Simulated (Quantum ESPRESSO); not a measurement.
# InPt (R-3m) in Quantum ESPRESSO: single point with PBE

Aim: the single point of InPt with PBE.

Program: Quantum ESPRESSO 7.5. These are calculated values, not measurements. Logs are shortened: lines on timing, memory, paths and dates and some standing lists are left out, and cuts for length are marked.

### 1 Starting point

It takes space group R-3m (No. 166, trigonal). Conventional cell: a = 3.165 Å, b = 3.165 Å, c = 12.986 Å, α = 90.00°, β = 90.00°, γ = 120.00°. Around Pt (site symmetry -3m) lie 6 In at 2.83 Å and 6 Pt at 3.16 Å. Around In (site symmetry -3m) lie 6 Pt at 2.83 Å and 6 In at 3.16 Å.

The cell comes from a database or a generator and needn't be the stable form of this composition.

### 2 Single point, PBE

File run.py:

```python
import numpy as np
from ase.calculators.espresso import Espresso, EspressoProfile
from ase.io import read

atoms = read('POSCAR')

input_data = {
    'control': {'calculation': 'scf', 'prefix': 'pwscf', 'outdir': './tmp', 'tprnfor': True, 'tstress': True, 'disk_io': 'nowf'},
    'system': {'ecutwfc': 55.0, 'ecutrho': 440.0, 'nbnd': 22, 'occupations': 'smearing', 'smearing': 'fd', 'degauss': 0.00367493},
    'electrons': {'conv_thr': 4e-10, 'electron_maxstep': 120, 'mixing_beta': 0.5},
}
pseudopotentials = {'Pt': 'pt_pbe_v1.4.uspp.F.UPF', 'In': 'In.pbe-dn-rrkjus_psl.0.2.2.UPF'}
profile = EspressoProfile(command='pw.x', pseudo_dir='pseudo')
dft = Espresso(profile=profile, input_data=input_data, pseudopotentials=pseudopotentials, kpts=(10, 10, 10), koffset=(0, 0, 0))
atoms.calc = dft

print(f'energy {atoms.get_potential_energy():.8f} eV')
print('forces (eV/A)')
print(np.round(atoms.get_forces(), 6))
print('stress (eV/A^3, Voigt)')
print(np.round(atoms.get_stress(), 8))
print(f'Fermi level {dft.get_fermi_level():.4f} eV')
```

File POSCAR:

```
InPt
1.0
    1.5824430615      0.9136239275      4.3286344515
   -1.5824430615      0.9136239275      4.3286344515
    0.0000000000     -1.8272478551      4.3286344515
Pt In
1 1
Direct
    0.0000000000      0.0000000000      0.0000000000
    0.5000000000      0.5000000000      0.5000000000
```

Potentials or basis: SSSP 1.3 efficiency PBE.

Launch:

```
OMP_NUM_THREADS=1 python run.py
```

Output:

```text
energy -4837.83241083 eV
forces (eV/A)
[[ 0. -0. -0.]
 [-0. -0.  0.]]
stress (eV/A^3, Voigt)
[ 0.00500671  0.00500671 -0.00085205  0.          0.          0.        ]
Fermi level 16.1934 eV
```

espresso.pwi:

```text
&CONTROL
   calculation      = 'scf'
   tstress          = .true.
   tprnfor          = .true.
   outdir           = './tmp'
   prefix           = 'pwscf'
   disk_io          = 'nowf'
   pseudo_dir       = 'pseudo'
/
&SYSTEM
   nbnd             = 22
   ecutwfc          = 55.0
   ecutrho          = 440.0
   occupations      = 'smearing'
   degauss          = 0.00367493
   smearing         = 'fd'
   ntyp             = 2
   nat              = 2
   ibrav            = 0
/
&ELECTRONS
   electron_maxstep = 120
   conv_thr         = 4e-10
   mixing_beta      = 0.5
/
&IONS
/
&CELL
/
&FCP
/
&RISM
/
ATOMIC_SPECIES
Pt 195.084 pt_pbe_v1.4.uspp.F.UPF
In 114.818 In.pbe-dn-rrkjus_psl.0.2.2.UPF

K_POINTS automatic
10 10 10  0 0 0

CELL_PARAMETERS angstrom
1.58244306150000 0.91362392750000 4.32863445150000
-1.58244306150000 0.91362392750000 4.32863445150000
0.00000000000000 -1.82724785510000 4.32863445150000

ATOMIC_POSITIONS angstrom
Pt 0.0000000000 0.0000000000 0.0000000000  
In 0.0000000000 -0.0000000001 6.4929516772
```

espresso.pwo:

```text
This program is part of the open-source Quantum ESPRESSO suite
     for quantum simulation of materials; please cite
         "P. Giannozzi et al., J. Phys.:Condens. Matter 21 395502 (2009);
         "P. Giannozzi et al., J. Phys.:Condens. Matter 29 465901 (2017);
         "P. Giannozzi et al., J. Chem. Phys. 152 154105 (2020);
     in publications or presentations arising from this work. More details at

Warning: card &CELL ignored
Warning: card &FCP ignored
Warning: card &RISM ignored

     file In.pbe-dn-rrkjus_psl.0.2.2.UPF: wavefunction(s)  5S renormalized
     Message from routine setup:
     using ibrav=0 with symmetry is DISCOURAGED, use correct ibrav instead

     G-vector sticks info
     --------------------
     sticks:   dense  smooth     PW     G-vecs:    dense   smooth      PW
     Sum        1745     869    287                39511    13959    2645

     Using Slab Decomposition

     bravais-lattice index     =            0
     lattice parameter (alat)  =       8.8789  a.u.
     unit-cell volume          =     253.3928 (a.u.)^3
     number of atoms/cell      =            2
     number of atomic types    =            2
     number of electrons       =        29.00
     number of Kohn-Sham states=           22
     kinetic-energy cutoff     =      55.0000  Ry
     charge density cutoff     =     440.0000  Ry
     scf convergence threshold =      4.0E-10
     mixing beta               =       0.5000
     number of iterations used =            8  plain     mixing
     Exchange-correlation= PBE
                           (   1   4   3   4   0   0   0)

     celldm(1)=   8.878880  celldm(2)=   0.000000  celldm(3)=   0.000000
     celldm(4)=   0.000000  celldm(5)=   0.000000  celldm(6)=   0.000000

     crystal axes: (cart. coord. in units of alat)
               a(1) = (   0.336797   0.194450   0.921280 )
               a(2) = (  -0.336797   0.194450   0.921280 )
               a(3) = (   0.000000  -0.388900   0.921280 )

     reciprocal axes: (cart. coord. in units 2 pi/alat)
               b(1) = (  1.484572  0.857118  0.361815 )
               b(2) = ( -1.484572  0.857118  0.361815 )
               b(3) = (  0.000000 -1.714236  0.361815 )

     PseudoPot. # 1 for Pt read from file:
     pt_pbe_v1.4.uspp.F.UPF
     Pseudo is Ultrasoft + core correction, Zval = 16.0
     Generated by new atomic code, or converted to UPF format
     Using radial grid of  985 points,  6 beta functions with:
                l(1) =   0
                l(2) =   0
                l(3) =   1
                l(4) =   1
                l(5) =   2
                l(6) =   2
     Q(r) pseudized with  8 coefficients,  rinner =    1.300   1.300   1.300
                                                       1.300   1.300

     PseudoPot. # 2 for In read from file:
     In.pbe-dn-rrkjus_psl.0.2.2.UPF
     Pseudo is Ultrasoft + core correction, Zval = 13.0
     Generated using "atomic" code by A. Dal Corso  v.5.0.99 svn rev. 10869
     Using radial grid of 1241 points,  6 beta functions with:
                l(1) =   0
                l(2) =   0
                l(3) =   1
                l(4) =   1
                l(5) =   2
                l(6) =   2
     Q(r) pseudized with 0 coefficients

     atomic species   valence    mass     pseudopotential
     Pt               16.00   195.08400     Pt( 1.00)
     In               13.00   114.81800     In( 1.00)

     12 Sym. Ops., with inversion, found

   Cartesian axes

     site n.     atom                  positions (alat units)
         1        Pt     tau(   1) = (   0.0000000   0.0000000   0.0000000  )
         2        In     tau(   2) = (   0.0000000  -0.0000000   1.3819198  )

     number of k points=   116  Fermi-Dirac smearing, width (Ry)=  0.0037

     Number of k-points >= 100: set verbosity='high' to print them.

     Dense  grid:    39511 G-vectors     FFT dimensions: (  60,  60,  60)

     Smooth grid:    13959 G-vectors     FFT dimensions: (  45,  45,  45)

     Initial potential from superposition of free atoms

     starting charge      28.4963, renormalised to      29.0000

     negative rho (up, down):  1.857E-01 0.000E+00
     Starting wfcs are   21 randomized atomic wfcs +    1 random wfcs

     Self-consistent Calculation

     iteration #  1     ecut=    55.00 Ry     beta= 0.50
     Davidson diagonalization with overlap
     ethr =  1.00E-02,  avg # of iterations =  4.9

     negative rho (up, down):  1.746E-01 0.000E+00

     total energy              =    -355.27234818 Ry
     estimated scf accuracy    <       0.84130477 Ry

     iteration #  2     ecut=    55.00 Ry     beta= 0.50
     Davidson diagonalization with overlap
     ethr =  2.90E-03,  avg # of iterations =  2.0
[... 69 lines left out ...]
     iteration # 10     ecut=    55.00 Ry     beta= 0.50
     Davidson diagonalization with overlap
     ethr =  4.94E-12,  avg # of iterations =  4.4

     negative rho (up, down):  1.762E-01 0.000E+00

     End of self-consistent calculation

     Number of k-points >= 100: set verbosity='high' to print the bands.

     the Fermi energy is    16.1934 ev

!    total energy              =    -355.57415490 Ry
     estimated scf accuracy    <          1.2E-11 Ry
     smearing contrib. (-TS)   =      -0.00055205 Ry
     internal energy E=F+TS    =    -355.57360285 Ry

     The total energy is F=E-TS. E is the sum of the following terms:
     one-electron contribution =     -68.72481360 Ry
     hartree contribution      =      60.06516212 Ry
     xc contribution           =    -104.64484545 Ry
     ewald contribution        =    -242.26910591 Ry

     convergence has been achieved in  10 iterations

     negative rho (up, down):  1.762E-01 0.000E+00

     Forces acting on atoms (cartesian axes, Ry/au):

     atom    1 type  1   force =     0.00000000   -0.00000000   -0.00000000
     atom    2 type  2   force =    -0.00000000   -0.00000000    0.00000000

     Total force =     0.000000     Total SCF correction =     0.000000

     Computing stress (Cartesian axis) and pressure

     negative rho (up, down):  1.762E-01 0.000E+00
          total   stress  (Ry/bohr**3)                   (kbar)     P=       -4.89
  -0.00005453  -0.00000000  -0.00000000           -8.02       -0.00       -0.00
  -0.00000000  -0.00005453  -0.00000000           -0.00       -8.02       -0.00
   0.00000000  -0.00000000   0.00000928            0.00       -0.00        1.36

=------------------------------------------------------------------------------=
   JOB DONE.
=------------------------------------------------------------------------------=
```

Run time: 2.9 min. Hardware: 1 thread of Arm Neoverse V1, shared host; peak memory 0.24 GiB.

Results:

| Item | Value |
| --- | --- |
| Free energy | -4837.8328 eV |
| Pressure | -0.5 GPa |
| Band gap on the k mesh | none (metal or under the smearing width) |

Spin-orbit coupling is left out, which matters for the levels of Pt.
